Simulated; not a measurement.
# Np⁶²⁺ in [Ar] 3d10 4s1 4p2: an all-electron calculation

One table from this session's results is given with a row withheld; the runs are named, their logs left out.

The numbers are computed with a radial shooting solver on a logarithmic mesh, Libxc functionals (Dirac Kohn-Sham, LDA (Slater exchange, Perdew-Wang correlation), spin-unpolarised, spherical densities, finite nucleus; open shells fill j = l - 1/2 first), except any that are marked as measured or tabulated.

## The atom as given

* element: neptunium (Z = 93)
* charge: +62
* electrons: 31
* configuration: [Ar] 3d10 4s1 4p2
* nuclear rms radius: 5.7436 fm

The first run:

Input:

```text
Z 93
configuration [Ar] 3d10 4s1 4p2
relativity Dirac
functional lda,pw
spin unpolarised
j_filling energy
nucleus finite rms 5.7436 fm
c 137.035999084
```

One table of the session follows, with a row left open; its other results are not shown here.

Radial moments (bohr):

```
level      <r>  outermost maximum (interpolated)  90 % within  nodes
1s1/2  0.01345                           0.00798       0.0249      0
2s1/2  0.05554                            0.0478       0.0879      1
2p1/2  0.04486                            0.0339       0.0760      0
2p3/2  0.05516                            0.0430       0.0896      0
3s1/2   0.1424                             0.134        0.210      2
3p1/2   0.1333                             0.123        0.201      1
3p3/2   0.1506                             0.141        0.225      1
3d3/2   0.1293                             0.108        0.200      0
3d5/2        ?                                 ?            ?      ?
4s1/2   0.2812                             0.280        0.399      3
4p1/2   0.2754                             0.274        0.395      2
4p3/2   0.2996                             0.300        0.427      2
```

**Question.** Estimate the row for 3d5/2.

**Answer.** <r>: 0.1344; outermost maximum (interpolated): 0.112; 90 % within: 0.206; nodes: 0. In the column «<r>» it lies between 3p1/2 (0.1333) and 3s1/2 (0.1424).

Limits of these values: This is not the tabulated ground configuration, so its levels and sizes aren't those of the ground state, and no measured value stands beside it.

Cost: the run behind this needed 0.08 s of wall time on one thread (processor not recorded).
